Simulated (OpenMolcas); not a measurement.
# Ni⁴⁺ among point charges: CASSCF and CASPT2 levels and susceptibility, part 2 of 2

How does a field of 5 point charges split the states of Ni⁴⁺, and what χT follows?

OpenMolcas 26.06; ANO-RCC-VTZP, DKH2, active space 6 electrons in 5 orbitals (3d), orbitals: per spin and parity. Surroundings: 5 point charges of -2 e arranged as a square pyramid (C4v), 1.96 Å from the ion, with the axial distance 1.725 Å. The steps go on from the part before.

## Step 7: CASPT2: IPEA 0.25, imaginary shift 0.1 (closed shells correlated: 3s 3p)

a.inp

```
>>> COPY JOB001 $Project.JobIph
&CASPT2
Multistate=5 1 2 3 4 5
NoMult
Frozen=5
IPEA=0.25
Imaginary=0.1
MaxIter=60
WThr=0.0 0.3 0.05
PrWF=0.5
NoMix
>>> COPY JOB002 $Project.JobIph
&CASPT2
Multistate=45 1 2 3 4 5 6 7 8 9 10 11 12 13 14 15 16 17 18 19 20 21 22
23 24 25 26 27 28 29 30 31 32 33 34 35 36 37 38 39 40 41 42 43 44 45
NoMult
Frozen=5
IPEA=0.25
Imaginary=0.1
MaxIter=60
WThr=0.0 0.3 0.05
PrWF=0.5
NoMix
>>> COPY JOB003 $Project.JobIph
&CASPT2
Multistate=50 1 2 3 4 5 6 7 8 9 10 11 12 13 14 15 16 17 18 19 20 21 22
23 24 25 26 27 28 29 30 31 32 33 34 35 36 37 38 39 40 41 42 43 44 45 46
47 48 49 50
NoMult
Frozen=5
IPEA=0.25
Imaginary=0.1
MaxIter=60
WThr=0.0 0.3 0.05
PrWF=0.5
NoMix
```

The log of the run:

```text
Orbital specifications:
      -----------------------

      Symmetry species                           1
                                                 a
      Frozen orbitals                            5
      Inactive orbitals                          4
      Active orbitals                            5
      Secondary orbitals                        45
      Deleted orbitals                           0
      Number of basis functions                 59
Type of calculation                        SS-CASPT2
      Fock operator                              state-specific
      IPEA shift                                 0.25
      Real shift                                 0.00
      Imaginary shift                            0.10
      The input orbitals will be transformed to quasi-canonical
Reference energy:       -1526.1814937783
      E2 (Non-variational):      -0.4581088097
      Shift correction:          -0.0000472472
      E2 (Variational):          -0.4581560568
      Total energy:           -1526.6396498351
      Residual norm:              0.0000001605
      Reference weight:           0.96057
      Contributions to the CASPT2 correlation energy
      Active & Virtual Only:         -0.1248287682
      One Inactive Excited:          -0.2341678272
      Two Inactive Excited:          -0.0991122143
Reference energy:       -1526.1814937783
      E2 (Non-variational):      -0.4580962641
      Shift correction:          -0.0000472379
      E2 (Variational):          -0.4581435020
      Total energy:           -1526.6396372803
      Residual norm:              0.0000001605
      Reference weight:           0.96057
      Contributions to the CASPT2 correlation energy
      Active & Virtual Only:         -0.1248182526
      One Inactive Excited:          -0.2341657952
      Two Inactive Excited:          -0.0991122164
::    CASPT2 Root  1     Total energy:  -1526.63964984
::    CASPT2 Root  2     Total energy:  -1526.63963728
::    CASPT2 Root  3     Total energy:  -1526.63599978
::    CASPT2 Root  4     Total energy:  -1526.62982585
::    CASPT2 Root  5     Total energy:  -1526.62085493
Orbital specifications:
      -----------------------

      Symmetry species                           1
                                                 a
      Frozen orbitals                            5
      Inactive orbitals                          4
      Active orbitals                            5
      Secondary orbitals                        45
      Deleted orbitals                           0
      Number of basis functions                 59
Type of calculation                        SS-CASPT2
      Fock operator                              state-specific
      IPEA shift                                 0.25
      Real shift                                 0.00
      Imaginary shift                            0.10
      The input orbitals will be transformed to quasi-canonical
Reference energy:       -1526.0499420511
      E2 (Non-variational):      -0.4656822056
      Shift correction:          -0.0000472997
      E2 (Variational):          -0.4657295053
      Total energy:           -1526.5156715564
      Residual norm:              0.0000003086
      Reference weight:           0.96001
      Contributions to the CASPT2 correlation energy
      Active & Virtual Only:         -0.1267099281
      One Inactive Excited:          -0.2453168458
      Two Inactive Excited:          -0.0936554317
Reference energy:       -1526.0499420511
      E2 (Non-variational):      -0.4656822045
      Shift correction:          -0.0000472997
      E2 (Variational):          -0.4657295042
      Total energy:           -1526.5156715553
      Residual norm:              0.0000003086
      Reference weight:           0.96001
      Contributions to the CASPT2 correlation energy
      Active & Virtual Only:         -0.1267099274
      One Inactive Excited:          -0.2453168455
      Two Inactive Excited:          -0.0936554316
::    CASPT2 Root  1     Total energy:  -1526.51567156
::    CASPT2 Root  2     Total energy:  -1526.51567156
::    CASPT2 Root  3     Total energy:  -1526.51252961
::    CASPT2 Root  4     Total energy:  -1526.51182260
::    CASPT2 Root  5     Total energy:  -1526.51096074
::    CASPT2 Root  6     Total energy:  -1526.51096074
::    CASPT2 Root  7     Total energy:  -1526.51161655
::    CASPT2 Root  8     Total energy:  -1526.50827506
::    CASPT2 Root  9     Total energy:  -1526.50939391
::    CASPT2 Root 10     Total energy:  -1526.50939391
::    CASPT2 Root 11     Total energy:  -1526.50742881
::    CASPT2 Root 12     Total energy:  -1526.51087957
::    CASPT2 Root 13     Total energy:  -1526.51087957
::    CASPT2 Root 14     Total energy:  -1526.51001775
::    CASPT2 Root 15     Total energy:  -1526.50102997
::    CASPT2 Root 16     Total energy:  -1526.49892209
::    CASPT2 Root 17     Total energy:  -1526.49892209
::    CASPT2 Root 18     Total energy:  -1526.49633080
::    CASPT2 Root 19     Total energy:  -1526.49819881
::    CASPT2 Root 20     Total energy:  -1526.49906604
::    CASPT2 Root 21     Total energy:  -1526.49906604
::    CASPT2 Root 22     Total energy:  -1526.48533275
::    CASPT2 Root 23     Total energy:  -1526.48443133
::    CASPT2 Root 24     Total energy:  -1526.48443133
::    CASPT2 Root 25     Total energy:  -1526.48136821
::    CASPT2 Root 26     Total energy:  -1526.47930749
::    CASPT2 Root 27     Total energy:  -1526.47704254
::    CASPT2 Root 28     Total energy:  -1526.47704255
::    CASPT2 Root 29     Total energy:  -1526.47745481
::    CASPT2 Root 30     Total energy:  -1526.47703492
Orbital specifications:
      -----------------------

      Symmetry species                           1
                                                 a
      Frozen orbitals                            5
      Inactive orbitals                          4
      Active orbitals                            5
      Secondary orbitals                        45
      Deleted orbitals                           0
      Number of basis functions                 59
Type of calculation                        SS-CASPT2
      Fock operator                              state-specific
      IPEA shift                                 0.25
      Real shift                                 0.00
      Imaginary shift                            0.10
      The input orbitals will be transformed to quasi-canonical
Reference energy:       -1525.9865722096
      E2 (Non-variational):      -0.4621724781
      Shift correction:          -0.0000428538
      E2 (Variational):          -0.4622153319
      Total energy:           -1526.4487875415
      Residual norm:              0.0000000964
      Reference weight:           0.96131
      Contributions to the CASPT2 correlation energy
      Active & Virtual Only:         -0.1261232446
      One Inactive Excited:          -0.2429138230
      Two Inactive Excited:          -0.0931354105
Reference energy:       -1525.9846857990
      E2 (Non-variational):      -0.4674221133
      Shift correction:          -0.0000466038
      E2 (Variational):          -0.4674687171
      Total energy:           -1526.4521545161
      Residual norm:              0.0000001834
      Reference weight:           0.96009
      Contributions to the CASPT2 correlation energy
      Active & Virtual Only:         -0.1275217647
      One Inactive Excited:          -0.2487811432
      Two Inactive Excited:          -0.0911192054
::    CASPT2 Root  1     Total energy:  -1526.44878754
::    CASPT2 Root  2     Total energy:  -1526.45215452
::    CASPT2 Root  3     Total energy:  -1526.45215451
::    CASPT2 Root  4     Total energy:  -1526.44826066
::    CASPT2 Root  5     Total energy:  -1526.44869380
::    CASPT2 Root  6     Total energy:  -1526.44851305
::    CASPT2 Root  7     Total energy:  -1526.44899049
::    CASPT2 Root  8     Total energy:  -1526.44899049
::    CASPT2 Root  9     Total energy:  -1526.44617005
::    CASPT2 Root 10     Total energy:  -1526.44583356
::    CASPT2 Root 11     Total energy:  -1526.44199394
::    CASPT2 Root 12     Total energy:  -1526.44199394
::    CASPT2 Root 13     Total energy:  -1526.44410052
::    CASPT2 Root 14     Total energy:  -1526.43604440
::    CASPT2 Root 15     Total energy:  -1526.43684342
::    CASPT2 Root 16     Total energy:  -1526.43684342
::    CASPT2 Root 17     Total energy:  -1526.43808833
::    CASPT2 Root 18     Total energy:  -1526.44032214
::    CASPT2 Root 19     Total energy:  -1526.43907906
::    CASPT2 Root 20     Total energy:  -1526.43436245
::    CASPT2 Root 21     Total energy:  -1526.43268704
::    CASPT2 Root 22     Total energy:  -1526.43268704
::    CASPT2 Root 23     Total energy:  -1526.41779728
::    CASPT2 Root 24     Total energy:  -1526.41942131
::    CASPT2 Root 25     Total energy:  -1526.41183904
::    CASPT2 Root 26     Total energy:  -1526.41183904
::    CASPT2 Root 27     Total energy:  -1526.40957727
::    CASPT2 Root 28     Total energy:  -1526.39972602
::    CASPT2 Root 29     Total energy:  -1526.37586316
::    CASPT2 Root 30     Total energy:  -1526.37586316
```

This run took 20 s in all on 1 thread, shared host.

SS-CASPT2: lowest energy less the reference's lowest, -0.4581 hartree; reference weights 0.950 to 0.961.

States without spin-orbit coupling:

```csv
state,degeneracy,E (cm-1),free-ion L (%)
quintet,2,0,D (100)
quintet,1,800,D (100)
quintet,1,2155,D (100)
quintet,1,4124,D (100)
triplet,2,27209,H (94)
triplet,1,27898,H (95)
triplet,1,28053,H (96)
triplet,1,28099,H (84)
triplet,2,28243,H (97)
triplet,2,28260,P (67)
triplet,1,28450,P (93)
triplet,2,28586,H (87)
triplet,1,28832,H (98)
triplet,1,29018,H (94)
triplet,1,30422,F (86)
triplet,2,30853,F (67)
triplet,2,30885,F (88)
triplet,1,31044,F (95)
triplet,1,31454,F (84)
triplet,1,33867,G (86)
triplet,2,34065,G (93)
triplet,1,34737,G (100)
triplet,1,35190,G (90)
triplet,1,35596,G (95)
```

With spin-orbit coupling:

| E (cm-1) | Degeneracy | 2S+1 | g |
| --- | --- | --- | --- |
| 0 | 1 | 5 |  |
| 22 | 2 | 5 | 0.00 0.00 1.91 |
| 34 | 1 | 5 |  |
| 46 | 1 | 5 |  |
| 50 | 2 | 5 | 0.00 0.00 5.20 |
| 680 | 1 | 5 |  |
| 780 | 2 | 5 | 0.00 0.00 4.98 |
| 1500 | 1 | 5 |  |
| 1510 | 1 | 5 |  |
| 1810 | 2 | 5 | 0.00 0.00 4.07 |
| 1870 | 1 | 5 |  |
| 2360 | 1 | 5 |  |
| 2370 | 1 | 5 |  |
| 2660 | 2 | 5 | 0.00 0.00 5.52 |
| 2770 | 1 | 5 |  |
| 4690 | 1 | 5 |  |
| 4760 | 2 | 5 | 0.00 0.00 2.42 |
| 4930 | 1 | 5 |  |
| 4930 | 1 | 5 |  |
| 27260 | 1 | 3 |  |
| 27280 | 1 | 3 |  |
| 27460 | 2 | 3 | 0.00 0.00 6.37 |
| 27520 | 1 | 3 |  |
| 27850 | 1 | 3 |  |

Powder χT (cm³ K/mol): 0.58 at 2 K, 1.44 at 5 K, 2.72 at 10 K, 4.07 at 20 K, 4.81 at 50 K, 4.94 at 100 K, 4.97 at 150 K, 4.98 at 200 K, 4.99 at 250 K, 4.99 at 300 K.

## Step 8: The methods side by side

A. CASSCF
B. SS-CASPT2, IPEA 0.25, imaginary shift 0.1 (closed shells correlated: 3s 3p)

```csv
method,ground state,first state of that spin (cm-1),first gap with spin-orbit (cm-1),χT at 300 K
A,quintet,quintet 705.1,17.2,5.06
B,quintet,quintet 799.7,22.4,4.99
```

## Step 9: Summary of results

The summary covers parts 1 to 2.

| quantity | value |
| --- | --- |
| method | SS-CASPT2, IPEA 0.25, imaginary shift 0.1 (closed shells correlated: 3s 3p) |
| spin-free ground state | quintet, 2-fold in its orbital part |
| first state of the same spin within the active space | quintet at 800 cm⁻¹ |
| lowest level | 1-fold |
| next level | 22.4 cm⁻¹ |
| χT at 300 K | 4.99 cm³ K/mol |
| effective moment at 300 K | 6.32 μB |

Cost by method:

```
                                              method  time of its own steps  time with the reference
                                           A. CASSCF                   28 s                     28 s
B. SS-CASPT2, IPEA 0.25, imaginary shift 0.1, +3s 3p                   20 s                     48 s
```

Times are of one thread on a shared host.

**Reading.** The spin-free ground state (quintet) comes to 100 % from free-ion D terms and keeps the highest spin of the shell. χT at 300 K is 4.99, against 3.01 cm³ K/mol for the spin alone, so orbital moment adds to it. An active space of the d shell alone favours high spin; real ions in strong fields can be low spin. CASPT2 does not keep the components of a term degenerate, and the means are used. The field of point charges can differ much from that of real complexes. With metal d orbitals alone active, the gaps between spin states are rough; where two lie within a few thousand cm-1, their order is open. This is an electrostatic model: the charges have no orbitals.
